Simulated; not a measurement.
# TaN: interstitial B, part 2 of 4

Aim: put interstitial B into a supercell of TaN (P6_3/mmc host), relax it, and see where its spin, its levels and any extra charge sit.

DFT PBE, scalar-relativistic, plane waves, PAW. Earlier steps stand in the parts before.

## 4. The neutral defect

input.yaml reads:

```yaml
crystal:
  lattice:
    - [-4.572, 2.639645, 4.918]
    - [4.572, -2.639645, 4.918]
    - [4.572, 7.918936, -4.918]
  atoms:
    - { symbol: Ta, position: [0.0065832207, -0.0073325234, -0.0039531991] }
    - { symbol: Ta, position: [0.5263070528, 0.4787121035, -0.0006994358] }
    - { symbol: Ta, position: [0.3192634957, 0.8394722388, 0.1713371983] }
    - { symbol: Ta, position: [0.8152393385, 0.3477697142, 0.1689475419] }
    - { symbol: Ta, position: [0.6911615587, 0.6498289001, 0.3316088015] }
    - { symbol: Ta, position: [0.1923838047, 0.1532727509, 0.3343866032] }
    - { symbol: Ta, position: [-0.0202160824, 0.5170834793, 0.5014210089] }
    - { symbol: Ta, position: [0.4780623741, 0.0155016434, 0.5003362032] }
    - { symbol: Ta, position: [0.3568505752, 0.320742331, 0.6661806016] }
    - { symbol: Ta, position: [0.8482222235, 0.8193894155, 0.6589164029] }
    - { symbol: Ta, position: [0.6432205644, 0.1800757939, 0.8297308003] }
    - { symbol: Ta, position: [0.1478566365, 0.6870692672, 0.837960751] }
    - { symbol: Ta, position: [0.2318244427, 0.2686848112, -0.007928499] }
    - { symbol: Ta, position: [0.7366123105, 0.7670542239, -0.0005264397] }
    - { symbol: Ta, position: [0.6065212259, 0.0559032566, 0.1690835478] }
    - { symbol: Ta, position: [0.0977550002, 0.560281645, 0.1665689918] }
    - { symbol: Ta, position: [0.9056377042, 0.9397623004, 0.3348479282] }
    - { symbol: Ta, position: [0.4047677171, 0.4407469844, 0.3344311827] }
    - { symbol: Ta, position: [0.2638470666, 0.7290183171, 0.4996861885] }
    - { symbol: Ta, position: [0.7650756177, 0.229148787, 0.4989964785] }
    - { symbol: Ta, position: [0.566260827, 0.6071817427, 0.665931142] }
    - { symbol: Ta, position: [0.0650679457, 0.1095328778, 0.6609757365] }
    - { symbol: Ta, position: [0.9294718394, 0.3981348765, 0.8312406796] }
    - { symbol: Ta, position: [0.4306168357, 0.9003745371, 0.8405720824] }
    - { symbol: "N", position: [0.3154270026, 0.1463006675, 0.1705902372], spin: 0.2 }
    - { symbol: "N", position: [0.8095419122, 0.6425114178, 0.1661428835] }
    - { symbol: "N", position: [0.6118257752, 0.940891577, 0.3362533068] }
    - { symbol: "N", position: [0.1099632222, 0.4428876814, 0.333839759] }
    - { symbol: "N", position: [0.9744693872, 0.811326801, 0.4983912168] }
    - { symbol: "N", position: [0.4782748867, 0.3113650141, 0.5010782866] }
    - { symbol: "N", position: [0.2735536112, 0.6157784089, 0.6693831241] }
    - { symbol: "N", position: [0.7733329163, 0.1118468452, 0.6654289479] }
    - { symbol: "N", position: [0.6422371865, 0.4773641777, 0.8330295107] }
    - { symbol: "N", position: [0.1253946334, 0.9739150086, 0.8115997899], spin: 0.2 }
    - { symbol: "N", position: [0.9386622563, 0.2809689787, -0.0026704828] }
    - { symbol: "N", position: [0.451629242, 0.753190784, 0.0019650784], spin: 0.2 }
    - { symbol: "N", position: [0.3953188229, 0.5511270939, 0.1652232192] }
    - { symbol: "N", position: [0.8988387699, 0.0574576931, 0.1677058201] }
    - { symbol: "N", position: [0.6956734471, 0.3550430641, 0.3332814803] }
    - { symbol: "N", position: [0.1911696629, 0.8583807198, 0.3334784046] }
    - { symbol: "N", position: [0.0622959145, 0.2290129857, 0.497488923] }
    - { symbol: "N", position: [0.5574414055, 0.7239056702, 0.4979546781] }
    - { symbol: "N", position: [0.3591129911, 0.0239139997, 0.6674544551] }
    - { symbol: "N", position: [0.8583577165, 0.5304371594, 0.6677125512] }
    - { symbol: "N", position: [0.7224705081, 0.8904158661, 0.8298557219] }
    - { symbol: "N", position: [0.2266248007, 0.3944991148, 0.8312950767] }
    - { symbol: "N", position: [0.0236919376, 0.6935515648, 0.0019016255] }
    - { symbol: "N", position: [0.5395283809, 0.1951892865, 0.0032386434] }
    - { symbol: B, position: [0.3041884575, 0.9905581812, 0.0218271224], spin: 0.2 }
magnetization:
  spin_polarized: true
basis:
  ecutwfc: 420
  fft_grid_basis: typed
kpoints:
  mp_grid: { grid: [2, 2, 2] }
hamiltonian:
  xc: pbe
  pseudopotentials: { kind: paw }
scf:
  occupations: { method: gaussian, width: 0.05 }
output:
  forces: true
  stress: false
  eigenvalues: true
  bader: true
  write_density: true
  volumetric_format: npy
  populations: true
```

Command:

```bash
$ dft run input.yaml --threads 8 --pin off --max-ram 16384MiB --backend cpu --events-out ev --progress --plain --runs-dir out
```

Output:

```text
Warning: RAYON_NUM_THREADS=8 ignored (pool sized by the plan → 8); use --threads N
Engine: dft, aarch64-unknown-linux-gnu
Pseudopotentials: kind: paw
Pseudopotential: Ta, paw, valence charge 13, recommended cutoff 420 eV (normal), Ta.paw
Pseudopotential: N, paw, valence charge 5, recommended cutoff 420 eV (normal), N.paw
Pseudopotential: B, paw, valence charge 3, recommended cutoff 420 eV (normal), B.paw
Functional definition: PBE
  parameter kappa = 0.804
  parameter beta = 0.06672455060314922
  exchange = pbe_x(kappa = kappa, mu = beta*pi^2/3)
  correlation = pbe_c(beta = beta)
Crystal: 49 atoms, lattice volume = 474.821 Å³
Basis set: ecut = 420 eV, 9315 PW (Γ), exchange–correlation on 100×100×144 points (8 copies of the dense FFT grid, shifted against one another)
Bands: 267, of which v1, the nominal top of the filled ones, is band 218 counted from 1 (217 counted from 0)
Symmetry: 1 space group operations
Space group: P1 (ITA 1), of the structure as read, at distance tolerance 7.8e-5 Å
Magnetic group: BNS 1.1 (UNI 1), of the structure as read, at distance tolerance 7.8e-5 Å
k-points: 8
Non-local potential: Ta, projectors of the file, l = 0: 3, l = 1: 2, l = 2: 2, l = 3: 1
Non-local potential: N, projectors of the file, l = 0: 2, l = 1: 2, l = 2: 1
Non-local potential: B, projectors of the file, l = 0: 2, l = 1: 2, l = 2: 1
PAW form: soft (Blöchl's): semilocal exchange-correlation on the pseudo side does not see the compensation charge
PAW one-centre angular grid: Ta, 590 points (default); XC on 64 Gauss nodes
PAW one-centre angular grid: N, 110 points (default); XC on 64 Gauss nodes
PAW one-centre angular grid: B, 110 points (default); XC on 64 Gauss nodes
Initial density: superposition of atomic densities (chi_scale 0.1, normalization cell, long waves kept (reshape's long-wave potential 0.01 eV rms))
Starting moments: Σ|m| = 0.8 μB on 4 of 49 sites
Initial wavefunctions: pseudopotential atomic-orbital guess
Functional: x = pbe(κ = 0.804, μ = 0.2195149727645171), c = pbe(β = 0.06672455060314922)
SCF iter   1: F=—  HF=-247743.713572 eV  |F-HF|=—  |Δ(HF+E_count)|=         —  Δρ=3.42e-2 (↑3.42e-2 ↓3.27e-2)  dr2=2.38e1  dr2_m=6.16e-2  M=0.026 μB ∫|m|=0.096 μB  β_m=0.30  ethr=3.10e-3  ⟨swp⟩=6.0  Hψ=15766  notcnv=0  defer=323
Mixer restart at iter 1: flushing history
preconditioner: auto → Kerker (q_TF=auto, 2.689 Å⁻¹)  [metal: Δε(μ)=0.005 eV  Ē_g=10.193 eV  σ=0.050 eV  W_gap=0.05  n_scr=154 (ndim 8)  ℏωp=26.6 eV  f_vac=0.000  D(μ)=13.47/eV (n_scr^D=102)]
spin=Collinear: Kerker preconditioning applied to the charge; magnetization (m = ρ↑ − ρ↓) channel mixes plain (no charge-response kernel on spin).
SCF iter   2: F=—  HF=-247747.453676 eV  |F-HF|=—  |Δ(HF+E_count)|=    3.74e0  Δρ=2.40e-2 (↑2.40e-2 ↓2.38e-2)  dr2=1.20e1  dr2_m=3.22e-2  M=0.023 μB ∫|m|=0.078 μB  β_m=0.61  ethr=3.10e-3  ⟨swp⟩=1.8  Hψ=4990  notcnv=0  defer=574
[... 1 line left out ...]
spin=Collinear: Resta preconditioning applied to the charge; magnetization (m = ρ↑ − ρ↓) channel mixes plain (no charge-response kernel on spin).
[... 8 lines left out ...]
SCF iter  11: F=—  HF=-247757.243958 eV  |F-HF|=—  |Δ(HF+E_count)|=   6.56e-7  Δρ=5.09e-6 (↑5.09e-6 ↓5.00e-6)  dr2=1.60e-6  dr2_m=1.31e-10  M=0.000 μB ∫|m|=0.000 μB  β_m=0.76  ethr=1.70e-9  ⟨swp⟩=2.0  Hψ=5701  notcnv=0  defer=640
SCF iter  12: F=—  HF=-247757.243958 eV  |F-HF|=—  |Δ(HF+E_count)|=   8.10e-8  Δρ=1.89e-6 (↑1.89e-6 ↓1.84e-6)  dr2=1.28e-7  dr2_m=2.42e-11  M=0.000 μB ∫|m|=0.000 μB  β_m=0.77  ethr=3.68e-10  ⟨swp⟩=1.1  Hψ=4276  notcnv=0  defer=640
SCF iter  13: F=-247757.243958 eV  HF=-247757.243958 eV  |F-HF|=1.98e-8  |Δ(HF+E_count)|=   1.85e-8  Δρ=6.94e-7 (↑6.91e-7 ↓6.94e-7)  dr2=2.47e-8  dr2_m=3.61e-12  M=0.000 μB ∫|m|=0.000 μB  ethr=2.30e-11  ⟨swp⟩=10.8  Hψ=17879  notcnv=0
SCF 1 converged in 13 iterations: F = -247757.243958 eV  dr2 = 2.47e-8
WARN: the starting moments were not kept: the SCF closed with an absolute magnetisation of 6.0e-6 μB, where they sum to 0.8 μB in size (4 sites). That is at most 0.1 of that sum. Measured as dr2_m measures the in/out step, that magnetisation stands 9.0e-13 eV from none, at or under the dr2_threshold of 1.0e-7 eV: it is no larger than a step whose dr2_m would equal this threshold. The system may hold no moment; this SCF shows only that its start led to no more than that. To try another start: raise the starting moments (crystal.atoms[].spin, magnetization.per_species, magnetization.initial_magnetization, or on a non-collinear deck that types none of these the spinor_matrix: blocks that start its atoms; where the total moment is fixed, keep their sum and leave initial_magnetization as it is; typed ones take the place of any that the run laid by itself, positive ones on a crystal's lanthanoids without a Hubbard term where scf.initial_density.shell_occupations: [] is typed) or, if the notice of its spin-set hold's release reads "site moments contracting" or "site moments show no strong build", lengthen the hold (scf.mixing.spin_hold: { on: { confirm: 4 } }). Each may lead to a state that holds a moment. A second SCF, from the converged charge density, with the starting moments and any scf.initial_density.shell_occupations laid on it anew, would have followed, and was not run: the deck does not ask for one (magnetization.retry_lost_moments is false, the default). To let it run, set magnetization.retry_lost_moments: true and run the deck again, where that key's refused combinations let it; where memory then withholds it, that run's warning says so.
SCF converged after 13 iterations
Magnetization: 0.0000 μB (217.5000 up, 217.5000 down)
Absolute magnetization: 0.0000 μB (∫|ρ↑−ρ↓|, with the PAW one-centre terms)
Spin contamination: 0.0000 ħ² per cell (⟨S²⟩ above its minimum at these occupations)
Per-site moments (μB) at R_I (Å): [(7.81253534333944e-9, 0.8572342862337395), (1.4808463338769522e-7, 0.8528428301100037), (-1.929583962875505e-8, 0.8809965831434762), (-8.961019659275718e-9, 0.8639070704309323), (3.364723900879073e-8, 0.8807033155728006), (3.1489714848808594e-8, 0.8761638627848949), (5.904850982156122e-8, 0.8811904593334152), (1.001725530535612e-7, 0.8794904468591174), (9.99839033663992e-8, 0.885692920301554), (-7.672121479376123e-8, 0.8505260828566613), (6.308197737315182e-8, 0.877687972108222), (4.710630433079393e-8, 0.8886704258378236), (-8.103041243924192e-9, 0.8803596954698425), (-5.34822406768947e-8, 0.8499362040602428), (5.6189434901683904e-8, 0.8716222337877676), (-2.9853956797662965e-9, 0.8798911160327946), (1.1730391338705606e-8, 0.8766493805801264), (-2.7566462996145254e-8, 0.8754174756971049), (5.14482632091031e-8, 0.8773897422882726), (5.879873636842146e-9, 0.8802200198580505), (6.056276264043347e-8, 0.8780809793745811), (9.034559103568471e-8, 0.8455234014747752), (4.541195568402979e-9, 0.8816485495376308), (1.3780956878511734e-8, 0.8828976073843641), (-3.082419613461596e-7, 0.6443983385495411), (-4.540765385929426e-8, 0.8810440654189621), (-2.6058469863797282e-8, 0.8766493805801264), (-3.376769699226415e-8, 0.8770710658757408), (-2.8368428468298414e-8, 0.8774997783725534), (-4.099026181110342e-8, 0.8794904468591174), (-6.246675871923086e-8, 0.8780809793745811), (-2.4473149609032873e-8, 0.8750764467883192), (-6.296050374249475e-8, 0.87747688527645), (-3.273455442122916e-7, 0.8455234014747752), (-3.707345864206725e-8, 0.8798911160327946), (-3.0699852945634334e-7, 0.8499362040602428), (1.1650258613145324e-8, 0.8807790279029981), (-7.302843491876642e-9, 0.8660025874395663), (-2.648807760120512e-8, 0.8802200198580505), (-3.5004668278281116e-8, 0.8761638627848949), (-1.768469478050076e-8, 0.8797679190734452), (1.3486525149464889e-8, 0.8708605859545037), (-7.077460400498193e-8, 0.877687972108222), (-2.1621895188398778e-8, 0.875080975472267), (3.226409655785274e-8, 0.8656220612000473), (-2.169570235054761e-8, 0.8803596954698425), (1.3614598649643593e-8, 0.8886704258378236), (9.904237959194795e-8, 0.8528428301100037), (1.5406598889070926e-7, 0.6443983385495411)]
Free energy (F): -247757.243958 eV
Harris-Foulkes:  -247757.243958 eV  (|F-HF|=1.98e-8)
Internal energy: -247757.232451 eV  (E = F + TS)
E sigma→0 (E₀):  -247757.238204 eV
Entropy (-TS):   -0.011507 eV (-0.235 meV/atom)
Fermi energy:    22.594685 eV
--- Per-component energies (eV) ---
  E_band       = -290.242495
  E_kinetic    = 12324.656087
  E_local      = -13665.045166  (includes V_loc(G=0)·N_el)
  E_nonlocal   = 1522.074745
  E_hartree    = 4840.575656
  E_xc         = -6823.074681
  E_vxc        = -6910.595684  (∫ρ·V_xc dr)
  E_paw        = -204708.173837  (= ΣΔE_a)
  E_vpaw       = -3242.490695  (= ΣTr[D̂ρ^β])
  E_aug_tail   = 0.006564  (compensation charges beyond the density's cutoff)
  E_ewald      = -41248.251819
  E_smearing   = -0.011507  (= −TS)
  E_closure    = 0.000000  (closes the sum)
  Σ components = -247757.243958   (vs F -247757.243958, Δ=0.00e0)
--- Forces (eV/Å), atoms counted from 1 ---
  atom   1  Ta    -0.03591505    -0.00980158     0.02156505
  atom   2  Ta     0.00033176    -0.00618210    -0.00068897
  atom   3  Ta    -0.01186355    -0.01295641     0.00725946
  atom   4  Ta    -0.00594205     0.00126737    -0.00361738
  atom   5  Ta     0.00218573     0.00244602    -0.00280383
  atom   6  Ta     0.00081158    -0.00908915    -0.00188596
  atom   7  Ta    -0.00037106     0.00463296     0.00364551
  atom   8  Ta     0.00080371     0.00208672    -0.00432342
  atom   9  Ta    -0.00191724    -0.00560782     0.00335884
  atom  10  Ta    -0.00108527     0.00655456    -0.00516567
  atom  11  Ta    -0.00429220     0.00713438    -0.00237450
  atom  12  Ta     0.01322288    -0.00186411     0.02007572
  atom  13  Ta    -0.00830895     0.01579474    -0.01059070
  atom  14  Ta    -0.00513698     0.00795051    -0.00429939
  atom  15  Ta     0.00441519    -0.01086138    -0.01983208
  atom  16  Ta    -0.00788992    -0.00278954     0.00452330
  atom  17  Ta     0.00665230     0.00506608    -0.00531834
  atom  18  Ta     0.00436449     0.00523914    -0.00009608
  atom  19  Ta    -0.00287561    -0.00147570    -0.00365634
  atom  20  Ta    -0.00151035    -0.00866442    -0.00012733
  atom  21  Ta    -0.00585449    -0.01360918     0.00033101
  atom  22  Ta    -0.00298521    -0.00160961    -0.00120092
  atom  23  Ta     0.00618825     0.00419867     0.00883765
  atom  24  Ta     0.01150852    -0.00346473    -0.01865827
  atom  25  N     -0.00114686    -0.00085691     0.00927666
  atom  26  N      0.00027362     0.00326820     0.00071547
  atom  27  N     -0.00109485    -0.00074445     0.00341117
  atom  28  N      0.00637314    -0.00513708     0.00014761
  atom  29  N      0.00181329    -0.00046087     0.00107049
  atom  30  N      0.00489101     0.00576899     0.00300424
  atom  31  N     -0.00319631     0.00657963     0.00079709
  atom  32  N      0.00051266     0.00337949    -0.00042345
  atom  33  N     -0.00433647    -0.00065407    -0.00428766
  atom  34  N      0.01190361     0.00378912     0.00272152
  atom  35  N     -0.00777277     0.00121806    -0.00337870
  atom  36  N      0.00417964    -0.00258138     0.00594422
  atom  37  N      0.00030811     0.00379008    -0.00348533
  atom  38  N      0.00405510     0.00540199    -0.00208595
  atom  39  N      0.00050697     0.00329613     0.00091641
  atom  40  N     -0.00173608     0.00585240    -0.00236642
  atom  41  N      0.00085025     0.00320418    -0.00053816
  atom  42  N     -0.00124657    -0.00182333     0.00173688
  atom  43  N      0.00233239     0.00014003    -0.00089153
  atom  44  N     -0.00263473    -0.00188521    -0.00200227
  atom  45  N      0.00326141     0.01133348     0.00807731
  atom  46  N     -0.00485751    -0.00156287    -0.00474941
  atom  47  N      0.00933081    -0.00489222    -0.00328823
  atom  48  N      0.00932546    -0.00125476    -0.00409057
  atom  49  B      0.01356064    -0.00956125     0.00882429
  max |Σ_I F_I| component: 1.31e-5 eV/Å
--- Band table (eV; the first three rows and the last of 16) ---
[... 4 lines left out ...]
--- Löwdin populations: 49 sites ---
  site symbol       q [e]    m [muB]
     0     Ta     12.2522     0.0000
     1     Ta     12.2652     0.0000
     2     Ta     12.2313    -0.0000
     3     Ta     12.2582    -0.0000
     4     Ta     12.2784     0.0000
     5     Ta     12.2501     0.0000
     6     Ta     12.2710     0.0000
     7     Ta     12.2830     0.0000
     8     Ta     12.2745     0.0000
     9     Ta     12.2024    -0.0000
    10     Ta     12.2652     0.0000
    11     Ta     12.2088     0.0000
    12     Ta     12.3246     0.0000
    13     Ta     12.2226    -0.0000
    14     Ta     12.3348     0.0000
    15     Ta     12.2622    -0.0000
    16     Ta     12.2617     0.0000
    17     Ta     12.2666    -0.0000
    18     Ta     12.2603     0.0000
    19     Ta     12.2675     0.0000
    20     Ta     12.2601     0.0000
    21     Ta     12.2641     0.0000
    22     Ta     12.2471     0.0000
    23     Ta     12.2984     0.0000
    24      N      5.5158    -0.0000
    25      N      5.6641    -0.0000
    26      N      5.6619    -0.0000
    27      N      5.6696    -0.0000
    28      N      5.6610    -0.0000
    29      N      5.6682    -0.0000
    30      N      5.6716    -0.0000
    31      N      5.6648    -0.0000
    32      N      5.6650    -0.0000
    33      N      5.6078    -0.0000
    34      N      5.6717    -0.0000
    35      N      5.5962    -0.0000
    36      N      5.6607     0.0000
    37      N      5.6642    -0.0000
    38      N      5.6696    -0.0000
    39      N      5.6639    -0.0000
    40      N      5.6696    -0.0000
    41      N      5.6665     0.0000
    42      N      5.6761    -0.0000
    43      N      5.6776    -0.0000
    44      N      5.6743     0.0000
    45      N      5.6665    -0.0000
    46      N      5.6924     0.0000
    47      N      5.6230     0.0000
    48      B      3.3167     0.0000
  spilling = 0.003795 (of n_electrons = 435.000000)
--- Bader charges: 49 sites ---
  site symbol  charge [e]  shift [e]    m [muB]
     0     Ta      1.6509     0.0019     0.0000
     1     Ta      1.6755     0.0017     0.0000
     2     Ta      1.6637     0.0015     0.0000
     3     Ta      1.6631     0.0011     0.0000
     4     Ta      1.6219     0.0007     0.0000
     5     Ta      1.6758     0.0009     0.0000
     6     Ta      1.6330     0.0006     0.0000
     7     Ta      1.6190     0.0006     0.0000
     8     Ta      1.6219     0.0005     0.0000
     9     Ta      1.7685     0.0017     0.0000
    10     Ta      1.6526     0.0010     0.0000
    11     Ta      1.7059     0.0009     0.0000
    12     Ta      1.5214     0.0015     0.0000
    13     Ta      1.7042     0.0013     0.0000
    14     Ta      1.5041     0.0015     0.0000
    15     Ta      1.6379     0.0006     0.0000
    16     Ta      1.6515     0.0009     0.0000
    17     Ta      1.6584     0.0010     0.0000
    18     Ta      1.6539     0.0008     0.0000
    19     Ta      1.6344     0.0006     0.0000
    20     Ta      1.6572     0.0009     0.0000
    21     Ta      1.6607     0.0014     0.0000
    22     Ta      1.6663     0.0007     0.0000
    23     Ta      1.5878     0.0011     0.0000
    24      N     -1.7594     0.0014     0.0000
    25      N     -1.6432     0.0009     0.0000
    26      N     -1.6488     0.0010     0.0000
    27      N     -1.6524     0.0008     0.0000
    28      N     -1.6496     0.0011     0.0000
    29      N     -1.6497     0.0008     0.0000
    30      N     -1.6439     0.0005     0.0000
    31      N     -1.6532     0.0010     0.0000
    32      N     -1.6480     0.0010     0.0000
    33      N     -1.5664     0.0006     0.0000
    34      N     -1.6681     0.0010     0.0000
    35      N     -1.5366     0.0006     0.0000
    36      N     -1.6473     0.0007     0.0000
    37      N     -1.6487     0.0010     0.0000
    38      N     -1.6433     0.0008     0.0000
    39      N     -1.6514     0.0008     0.0000
    40      N     -1.6495     0.0009     0.0000
    41      N     -1.6615     0.0011     0.0000
    42      N     -1.6393     0.0004     0.0000
    43      N     -1.6574     0.0004     0.0000
    44      N     -1.6660     0.0007     0.0000
    45      N     -1.6389     0.0005     0.0000
    46      N     -1.6382     0.0001     0.0000
    47      N     -1.6067     0.0010     0.0000
    48      B     -0.0223     0.0074     0.0000
  estimated error of the sums over rays = 9.1e-4 e
```

Run time: 4 min. Hardware: 8 threads of Arm Neoverse N1, shared host; peak memory 4.9 GiB.

Density of the defect cell less that of the perfect one in a lattice plane of the grid's cell (edges 7.22 and 10.38 Å, at 0.974 of the third edge), which holds Ta and N and B.

Values in e/Å³, 12 rows by 8 columns:
```
 0.37 -0.34  0.02  0.03  0.38  0.02  0.01  0.02
-0.12 -0.21  0.05 -1.31 -0.28 -0.03  0.63  0.02
 0.18  0.83 -0.03 -0.06 -0.03 -0.03 -0.03 -0.20
-0.37 -0.89  0.21  0.59 -0.05 -0.03  0.03 -0.14
-0.14 -0.13  0.05 -0.06 -0.10 -0.12  0.01  0.01
 0.07 -0.03 -0.01  0.84  0.63 -0.57  0.00  0.05
-0.13 -0.02 -0.06  0.36 -0.42  0.16  0.01  0.32
-0.22 -0.04 -0.31  0.03  0.12 -0.26 -0.09  0.38
-0.01  0.04  0.12  0.15 -0.03 -0.06  0.18  0.18
 0.08  0.03 -0.02 -0.03  0.10  2.00 -0.04 -0.71
-0.13  0.06  0.26  0.47  0.05  0.46 -0.06  0.01
-0.11  0.56  0.68  0.59  0.01  0.08  0.02 -0.25
```
Columns run along the first of these edges and rows up along the second, over one cell in 8 and 12 even steps from the bottom left corner. Atoms in the plane (fractional): Ta at (0.01, 1.00), N at (0.13, 0.81), B at (0.30, 0.02).

(Part 2 of 4 ends here.)
